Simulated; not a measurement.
# C₃ClN₃Sn: a spread of methods and bases, part 2 of 2

Gaussian basis; the settings change from run to run. Earlier steps stand in the parts before.

### Step 9. r2SCAN50/def2-TZVPP

This run has D4 dispersion, high accuracy.

File in.yaml:

```yaml
crystal:
  periodic: [false, false, false]
  atoms:
    - {symbol: N, position_ang: [2.802207, 0.099612, 1.388466]}
    - {symbol: C, position_ang: [1.836062, 0.068280, 0.763630]}
    - {symbol: Sn, position_ang: [0.101511, 0.006692, -0.378327]}
    - {symbol: Cl, position_ang: [0.637218, 0.085974, -2.588142]}
    - {symbol: C, position_ang: [-1.099198, 1.630677, 0.109047]}
    - {symbol: N, position_ang: [-1.763657, 2.532607, 0.373344]}
    - {symbol: C, position_ang: [-0.926007, -1.752474, 0.029175]}
    - {symbol: N, position_ang: [-1.495937, -2.728468, 0.247009]}
basis:
  gaussian: {orbitals: def2-TZVPP}
hamiltonian: {xc: {name: r2SCAN50}, dispersion: d4}
accuracy: high
output: {forces: true}
```

On the command line:

```sh
> dft run in.yaml --threads 4 --pin off --events-out ev --progress --plain --max-ram 11315MiB
```

Standard output:

```text
Functional definition: r2SCAN50
  name "r2SCAN50"
  cite "Bursch, Neugebauer, Ehlert & Grimme, J. Chem. Phys. 156, 134105 (2022) doi:10.1063/5.0086040"
  cite "Furness, Kaplan, Ning, Perdew & Sun, J. Phys. Chem. Lett. 11, 8208 (2020) doi:10.1021/acs.jpclett.0c02405"
  cite "Furness, Kaplan, Ning, Perdew & Sun, J. Phys. Chem. Lett. 11, 9248 (2020) doi:10.1021/acs.jpclett.0c03077"
  parent r2scan
  parameter a = 0.5
  parameter k0 = 0.174
  parameter k1 = 0.065
  parameter a1 = 4.9479
  exchange = (1 - a)*r2scan_x(k0 = k0, k1 = k1, a1 = a1) + a*exact_x
  correlation = r2scan_c
4591 factors; integrals over basis functions are off by at most 2.4e-7 eV
mean field evaluation 1: about -25920.4355 eV, gradient 6.6e1 eV
mean field evaluation 2: about -25906.1965 eV, gradient 1.0e2 eV
mean field evaluation 4: about -25929.6628 eV, gradient 4.1e0 eV
mean field evaluation 8: about -25929.9323 eV, gradient 2.1e-1 eV
mean field evaluation 16: about -25929.9324 eV, gradient 1.8e-4 eV
mean field -25929.93241854 eV, -952.9074404418 hartree, gradient 4.7e-8 eV, S^2 0.000000; 0 other end points of the search recorded, 0 dependent functions left out
the calculation of the forces begins
reference -25929.93241905 eV, -952.9074404608 hartree; 39, 39 occupied and 239, 239 virtual orbitals, 4591 factors
Total energy: -25930.03105167 eV, -952.9110651424 hartree
Atom 0 at     2.802207     0.099612     1.388466 Å, force    -1.522145    -0.047212    -0.981780 eV/Å
Atom 1 at     1.836062     0.068280     0.763630 Å, force     1.296150     0.038030     0.833115 eV/Å
Atom 2 at     0.101511     0.006692    -0.378327 Å, force     0.030786     0.005360    -0.127298 eV/Å
Atom 3 at     0.637218     0.085974    -2.588142 Å, force    -0.094982    -0.013893     0.391175 eV/Å
Atom 4 at    -1.099198     1.630677     0.109047 Å, force    -0.888898     1.208142     0.353586 eV/Å
Atom 5 at    -1.763657     2.532607     0.373344 Å, force     1.045664    -1.419981    -0.416086 eV/Å
Atom 6 at    -0.926007    -1.752474     0.029175 Å, force    -0.764487    -1.306668     0.288802 eV/Å
Atom 7 at    -1.495937    -2.728468     0.247009 Å, force     0.897913     1.536222    -0.341513 eV/Å
Dipole moment:     0.098179     0.015408    -0.405267 e Å
```

Run time: 19 s. Hardware: 4 threads of Intel Xeon 6975P-C, shared host; peak memory 2.3 GiB.

Largest force 1.812 eV/Å, dipole 2.00 D.

### Step 10. PBEsol/def2-TZVPP

This run has charge -1, multiplicity 2, restricted open-shell orbitals.

Changes to in.yaml since step 9:

```diff
@@ -13,4 +13,5 @@
   gaussian: {orbitals: def2-TZVPP}
-hamiltonian: {xc: {name: r2SCAN50}, dispersion: d4}
-accuracy: high
+total_charge: -1
+magnetization: {spin_polarized: false, initial_magnetization: 1}
+hamiltonian: {xc: {name: PBEsol}}
 output: {forces: true}
```

The command is unchanged.

Standard output:

```text
Functional definition: PBEsol
  name "PBEsol"
  cite "Perdew et al., Phys. Rev. Lett. 100, 136406 (2008) doi:10.1103/PhysRevLett.100.136406"
  cite "Perdew, Burke & Ernzerhof, Phys. Rev. Lett. 77, 3865 (1996) doi:10.1103/PhysRevLett.77.3865"
  parent pbesol
  exchange = pbesol_x
  correlation = pbesol_c
1687 factors; their error is unknown
mean field evaluation 1: about -25854.4226 eV, gradient 8.2e1 eV
mean field evaluation 2: about -25725.6327 eV, gradient 2.3e2 eV
mean field evaluation 4: about -25867.9630 eV, gradient 3.2e1 eV
mean field evaluation 8: about -25870.0507 eV, gradient 5.9e-1 eV
mean field evaluation 16: about -25870.0313 eV, gradient 4.3e-3 eV
mean field evaluation 32: about -25598.1981 eV, gradient 2.5e2 eV
mean field evaluation 64: about -25853.8137 eV, gradient 6.1e1 eV
mean field -25870.03131454 eV, -950.7061154721 hartree, gradient 2.7e-5 eV, S^2 0.750000; 7 other end points of the search recorded, 0 dependent functions left out
the calculation of the forces begins
reference -25870.03136311 eV, -950.7061172573 hartree; 40, 39 occupied and 238, 239 virtual orbitals, 1687 factors
Total energy: -25870.03136311 eV, -950.7061172573 hartree
Atom 0 at     2.802207     0.099612     1.388466 Å, force     2.283085     0.084356     1.162620 eV/Å
Atom 1 at     1.836062     0.068280     0.763630 Å, force    -2.402108    -0.102056    -0.718582 eV/Å
Atom 2 at     0.101511     0.006692    -0.378327 Å, force    -0.435697    -0.065034     1.804632 eV/Å
Atom 3 at     0.637218     0.085974    -2.588142 Å, force     0.761718     0.113705    -3.145810 eV/Å
Atom 4 at    -1.099198     1.630677     0.109047 Å, force     1.356622    -2.104880     0.116613 eV/Å
Atom 5 at    -1.763657     2.532607     0.373344 Å, force    -1.459002     2.079978     0.331679 eV/Å
Atom 6 at    -0.926007    -1.752474     0.029175 Å, force     1.136045     2.224986     0.221807 eV/Å
Atom 7 at    -1.495937    -2.728468     0.247009 Å, force    -1.240663    -2.231055     0.227041 eV/Å
Dipole moment:     0.112143     0.017778    -0.464439 e Å
```

Wall time 7 s (4 threads of Intel Xeon 6975P-C, shared host); peak memory 0.63 GiB.

Largest force 3.239 eV/Å.

### Step 11. All runs side by side

```
              level  charge  multiplicity  geometry  functions  energy (eV)     time
   B97M-V/def2-SVPD       0             1   relaxed        179   -25919.950    1.4 s
       wB97X/STO-3G       0             1   relaxed         66  -182198.984    1.6 s
    MP2/def2-mTZVPP       0             3   relaxed        192   -25873.849  3.7 min
PBE-QIDH/def2-TZVPP       0             1   relaxed        278   -25915.439     13 s
  wB97M-V/def2-SVPD       0             1    shaken        179   -25918.648    4.2 s
     PBE0/def2-SVPD       0             1   relaxed        179   -25911.368    1.1 s
   revPBE/def2-TZVP      -1             2   relaxed        273   -25936.216    4.9 s
r2SCAN50/def2-TZVPP       0             1   relaxed        278   -25930.031     19 s
  PBEsol/def2-TZVPP      -1             2   relaxed        278   -25870.031      7 s
```

### Step 12. Summary of results

The summary covers parts 1 to 2.

```
                                         quantity                     value
                                             runs                         9
                                         quickest     PBE0/def2-SVPD, 1.1 s
                                          slowest  MP2/def2-mTZVPP, 3.7 min
spread of total energies, same state and geometry               156287.6 eV
                  dipole, same state and geometry            0.48 to 2.00 D
```

MP2/def2-mTZVPP took 211 times as long as PBE0/def2-SVPD. The jobs differ in tasks and options as well as level. The totals spread over 156288 eV; they can't be compared across methods or bases. At the PBE0-D4/def2-TZVP geometry and in the same state, the sound runs without point charges leave forces up to 6.77 eV/Å (wB97X/STO-3G). At that geometry and state the dipole changes by 318 % between the lowest and highest value.
